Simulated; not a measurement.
**NbZn3: response to strain**

NbZn3 is deformed so: equal xx and yy strain of -1 %. What stress and forces result, by LAPW, PAW and all-electron datasets made for the crystal?

Program: an electronic-structure code. Level of theory: DFT PBEsol, scalar-relativistic. These are calculated values, not measurements.

### Step 1. The structure to begin with

It takes space group Pm-3m (No. 221, cubic). The conventional cell has a = 3.934 Å, b = 3.934 Å, c = 3.934 Å, α = 90.00°, β = 90.00°, γ = 90.00°. Nb (site symmetry m-3m) is surrounded by 12 Zn at 2.78 Å. Around Zn (site symmetry 4/mmm) lie 4 Nb at 2.78 Å and 8 Zn at 2.78 Å.

Coordinates:

```cif
data_structure
_symmetry_space_group_name_H-M 'Pm-3m'
_symmetry_Int_Tables_number 221
_cell_length_a 3.9340
_cell_length_b 3.9340
_cell_length_c 3.9340
_cell_angle_alpha 90.000
_cell_angle_beta 90.000
_cell_angle_gamma 90.000
_cell_volume 60.88
loop_
_atom_site_label
_atom_site_type_symbol
_atom_site_symmetry_multiplicity
_atom_site_Wyckoff_symbol
_atom_site_fract_x
_atom_site_fract_y
_atom_site_fract_z
_atom_site_occupancy
Nb1 Nb 1 a 0.00000 0.00000 0.00000 1
Zn1 Zn 3 c 0.00000 0.50000 0.50000 1
```

The file gives the conventional cell by its symmetry; the runs use the cell typed in the input.

Atoms are numbered in the order of the input: Nb1, Zn2, Zn3, Zn4.

### Step 2. After the deformation

Space group Pm-3m before, P4/mmm after.

### Step 3. All-electron LAPW

Input file input.yaml:

```yaml
crystal:
  lattice:
    - [3.89466, 0.0, 0.0]
    - [0.0, 3.89466, 0.0]
    - [0.0, 0.0, 3.934]
  atoms:
    - { symbol: Nb, position: [0.0, 0.0, 0.0] }
    - { symbol: Zn, position: [0.0, 0.5, 0.5] }
    - { symbol: Zn, position: [0.5, 0.0, 0.5] }
    - { symbol: Zn, position: [0.5, 0.5, 0.0] }
kpoints:
  mp_grid: { grid: [10, 10, 10] }
  band_path:
    path:
      - [0.0, 0.0, 0.0]
      - [0.0, 0.5, 0.0]
      - [0.5, 0.5, 0.0]
      - [0.0, 0.0, 0.0]
      - [0.0, 0.0, 0.5]
      - [0.0, 0.5, 0.5]
      - [0.5, 0.5, 0.5]
      - [0.0, 0.0, 0.5]
      - [0.0, 0.5, 0.0]
    npoints: 5
scf:
  occupations: { method: fermi_dirac, width: 0.05 }
hamiltonian:
  xc: pbesol
  pseudopotentials: { kind: all_electron, lapw: { basis_error: 0.001 } }
output:
  forces: true
  stress: true
  eigenvalues: true
```

Run with:

```console
> dft run input.yaml --threads 1 --pin off --max-ram 4096MiB --backend cpu --events-out ev --progress --plain --runs-dir out
```

The log of the run (excerpt; [...] marks lines left out):

```text
LAPW: plane waves up to 8.017 Å⁻¹, error target 1.0e-3 eV per atom; small_component_spin mean_spin; Zn in spheres of 1.377 Å, 20 of its electrons in bands, Dirac shells []; Nb in spheres of 1.377 Å, 29 of its electrons in bands, Dirac shells []
[...]
Pseudopotentials: kind: all_electron
Pseudopotential: Nb, LAPW, valence charge 29, Koelling and Harmon's equation, gaussian nucleus
Pseudopotential: Zn, LAPW, valence charge 20, Koelling and Harmon's equation, gaussian nucleus
Functional definition: PBEsol
[...]
Crystal: 4 atoms, lattice volume = 59.672 Å³
Basis set: ecut = 244.9057852688511 eV, 495 PW (Γ), exchange–correlation at level 2
Bands: 54, of which v1, the nominal top of the filled ones, is band 45 counted from 1 (44 counted from 0)
Symmetry: 16 space group operations
Space group: P4/mmm (ITA 123), of the structure as read, at distance tolerance 3.9e-5 Å
k-points: 126 of 1000
[...]
SCF iter   1: F=—  HF=-250395.453923 eV  |F-HF|=—  |Δ(HF+E_count)|=         —  Δρ=3.19e-2  dr2=6.08e-1  ethr=6.82e-4  ⟨swp⟩=2.5  Hψ=41937  notcnv=0
[...]
the basis was enlarged: its passes take 295.3 KiB over the memory plan, 1 of 1 planned eigensolver slots
[...]
SCF iter  11: F=-250394.353559 eV  HF=-250394.353560 eV  |F-HF|=1.12e-7  |Δ(HF+E_count)|=   8.39e-8  Δρ=8.65e-6  dr2=6.12e-8  ethr=5.35e-10  ⟨swp⟩=2.0  Hψ=19751  notcnv=0
[...]
NSCF: frozen V_eff on 41 k-points
SCF converged after 11 iterations
Free energy (F): -250394.353559 eV
[...]
E sigma→0 (E₀):  -250394.349054 eV
Entropy (-TS):   -0.009011 eV (-2.253 meV/atom)
Fermi energy:    16.157569 eV
[...]
--- Forces (eV/Å), atoms counted from 1 ---
  atom   1  Nb    -0.00000000    -0.00000000     0.00000000
  atom   2  Zn     0.00000000     0.00000000     0.00000000
  atom   3  Zn     0.00000000     0.00000000     0.00000000
  atom   4  Zn     0.00000000     0.00000000     0.00000000
[...]
--- Stress (GPa, compression-positive) ---
       -2.649987       0.000000       0.000000
        0.000000      -2.649987       0.000000
        0.000000       0.000000      -3.821994
  P = ⅓ Tr σ = -3.0407 GPa (-30.407 kbar)
--- Band table (eV; the first three rows and the last of 126) ---
[...]
```

It took 2.6 min on 1 thread of Arm Neoverse V1, shared host; peak memory 0.99 GiB.

In short: pressure -3.04 GPa; no gap.

### Step 4. PAW on the default files

Input file input.yaml:

```yaml
crystal:
  lattice:
    - [3.89466, 0.0, 0.0]
    - [0.0, 3.89466, 0.0]
    - [0.0, 0.0, 3.934]
  atoms:
    - { symbol: Nb, position: [0.0, 0.0, 0.0] }
    - { symbol: Zn, position: [0.0, 0.5, 0.5] }
    - { symbol: Zn, position: [0.5, 0.0, 0.5] }
    - { symbol: Zn, position: [0.5, 0.5, 0.0] }
kpoints:
  mp_grid: { grid: [10, 10, 10] }
scf:
  occupations: { method: fermi_dirac, width: 0.05 }
hamiltonian:
  xc: pbesol
  pseudopotentials: { kind: paw }
output:
  forces: true
  stress: true
  eigenvalues: true
  efg: { contact_densities: true }
```

Run with:

```console
> dft run input.yaml --threads 1 --pin off --max-ram 4096MiB --backend cpu --events-out ev --progress --plain --runs-dir out
```

The log of the run (excerpt; [...] marks lines left out):

```text
Nb: output.efg is read without spin–orbit coupling, which moves field gradients at and beside such atoms by some per cent and up to a factor of two; PAW files take it under magnetization.noncollinear and magnetization.spin_orbit
[...]
Pseudopotentials: kind: paw
Pseudopotential: Nb, paw, valence charge 13, recommended cutoff 420 eV (normal)
Pseudopotential: Zn, paw, valence charge 12, recommended cutoff 420 eV (normal)
[... 1 set-up line as earlier in the session ...]
[...]
Crystal: 4 atoms, lattice volume = 59.672 Å³
Basis set: ecut = 420 eV, 1189 PW (Γ), exchange–correlation on 54×54×54 points (8 copies of the dense FFT grid, shifted against one another)
Bands: 30, of which v1, the nominal top of the filled ones, is band 25 counted from 1 (24 counted from 0)
[... 2 set-up lines as earlier in the session ...]
k-points: 126 of 1000
[...]
--- Stress (GPa, compression-positive) ---
       -2.660374       0.000000       0.000000
        0.000000      -2.660374       0.000000
        0.000000       0.000000      -3.833024
  P = ⅓ Tr σ = -3.0513 GPa (-30.513 kbar)
--- PAW observables at the nuclei: V_zz in 10²¹ V/m², potentials from the cell's mean, atoms counted from 1 ---
  atom   1  Nb V_zz =    +0.600378   η = 0.0000   by run symmetry: allowed
            electrostatic potential = -6140.722108 V   contact ρ = 540021.543914 e/Å³
  atom   2  Zn V_zz =    +6.540509   η = 0.0077   by run symmetry: allowed
            electrostatic potential = -3949.416239 V   contact ρ = 166285.079801 e/Å³
  atom   3  Zn V_zz =    +6.540509   η = 0.0077   by run symmetry: allowed
            electrostatic potential = -3949.416239 V   contact ρ = 166285.079801 e/Å³
  atom   4  Zn V_zz =    +6.563165   η = 0.0000   by run symmetry: allowed
            electrostatic potential = -3949.431906 V   contact ρ = 166285.256612 e/Å³
--- Band table (eV; the first three rows and the last of 126) ---
[...]
```

Run time: 18 s. Hardware: 1 thread of Arm Neoverse V1, shared host; peak memory 0.49 GiB.

This run gives: pressure -3.05 GPa; no gap; Vzz Nb1 0.60 (η = 0.00), Zn2 6.54 (η = 0.01), Zn4 6.56 (η = 0.00) (10²¹ V/m²).

### Step 5. All-electron PAW on datasets made for the crystal

input.yaml, as its differences from that of step 4:

```diff
@@ -16,3 +16,3 @@
   xc: pbesol
-  pseudopotentials: { kind: paw }
+  pseudopotentials: { kind: all_electron, datasets: crystal }
 output:
```

Run with:

```console
> dft run input.yaml --threads 1 --pin off --max-ram 4096MiB --backend cpu --events-out ev --progress --plain --runs-dir out
```

The log of the run (excerpt; [...] marks lines left out):

```text
[...]
Nb: output.efg is read without spin–orbit coupling, which moves field gradients at and beside such atoms by some per cent and up to a factor of two; PAW files take it under magnetization.noncollinear and magnetization.spin_orbit
[...]
[... 1 set-up line as earlier in the session ...]
Pseudopotential: Nb, paw, valence charge 13, recommended cutoff 260 eV (normal), Koelling and Harmon's equation, gaussian nucleus
Pseudopotential: Zn, paw, valence charge 12, recommended cutoff 260 eV (normal), Koelling and Harmon's equation, gaussian nucleus
[... 1 set-up line as earlier in the session ...]
[...]
Crystal: 4 atoms, lattice volume = 59.672 Å³
Basis set: ecut = 260 eV, 587 PW (Γ), exchange–correlation on 48×48×48 points (8 copies of the dense FFT grid, shifted against one another)
Bands: 30, of which v1, the nominal top of the filled ones, is band 25 counted from 1 (24 counted from 0)
[...]
--- Stress (GPa, compression-positive) ---
       -2.648369       0.000000       0.000000
        0.000000      -2.648369       0.000000
        0.000000       0.000000      -3.820847
  P = ⅓ Tr σ = -3.0392 GPa (-30.392 kbar)
--- PAW observables at the nuclei: V_zz in 10²¹ V/m², potentials from the cell's mean, atoms counted from 1 ---
  atom   1  Nb V_zz =    +0.603374   η = 0.0000   by run symmetry: allowed
            electrostatic potential = -6138.917155 V   contact ρ = 540076.600265 e/Å³
  atom   2  Zn V_zz =    +6.554828   η = 0.0097   by run symmetry: allowed
            electrostatic potential = -3947.899048 V   contact ρ = 166354.960703 e/Å³
  atom   3  Zn V_zz =    +6.554828   η = 0.0097   by run symmetry: allowed
            electrostatic potential = -3947.899048 V   contact ρ = 166354.960698 e/Å³
  atom   4  Zn V_zz =    +6.564459   η = 0.0000   by run symmetry: allowed
            electrostatic potential = -3947.912221 V   contact ρ = 166355.143506 e/Å³
--- Band table (eV; the first three rows and the last of 126) ---
[... band rows left out ...]
[...]
```

Wall time 53 s (1 thread of Arm Neoverse V1, shared host); peak memory 0.92 GiB.

Result: pressure -3.04 GPa; no gap; Vzz Nb1 0.60 (η = 0.00), Zn2 6.55 (η = 0.01), Zn4 6.56 (η = 0.00) (10²¹ V/m²).

### Step 6. Side by side

Stress (GPa, compression positive):

```csv
method,xx,yy,zz,yz,xz,xy
LAPW,-2.65,-2.65,-3.82,0.00,0.00,0.00
PAW,-2.66,-2.66,-3.83,0.00,0.00,0.00
crystal datasets,-2.65,-2.65,-3.82,0.00,0.00,0.00
```

| method | pressure (GPa) | Vzz Nb1 (10²¹ V/m²) | Vzz Zn2 (10²¹ V/m²) | Vzz Zn4 (10²¹ V/m²) | SCF cycles, by the record's count |
| --- | --- | --- | --- | --- | --- |
| LAPW | -3.04 | – | – | – | 11 |
| PAW | -3.05 | 0.60 | 6.54 | 6.56 | 8 |
| crystal datasets | -3.04 | 0.60 | 6.55 | 6.56 | 12 |

### Step 7. Summary of results

```
                                 quantity                                              value
                                 pressure  LAPW -3.04, PAW -3.05, crystal datasets -3.04 GPa
largest shear or deviatoric stress (LAPW)                                           0.78 GPa
```

**Reading.** The largest part of the stress beyond the pressure is 0.78 GPa in size, in the zz component; the atoms are carried along and not relaxed. No run of the undeformed cell stands beside it, so pressure and stress hold what the given cell had before the change, as far as its symmetry allows. PAW: stress within 0.02 GPa of LAPW. Crystal datasets: stress within 0.01 GPa of LAPW.
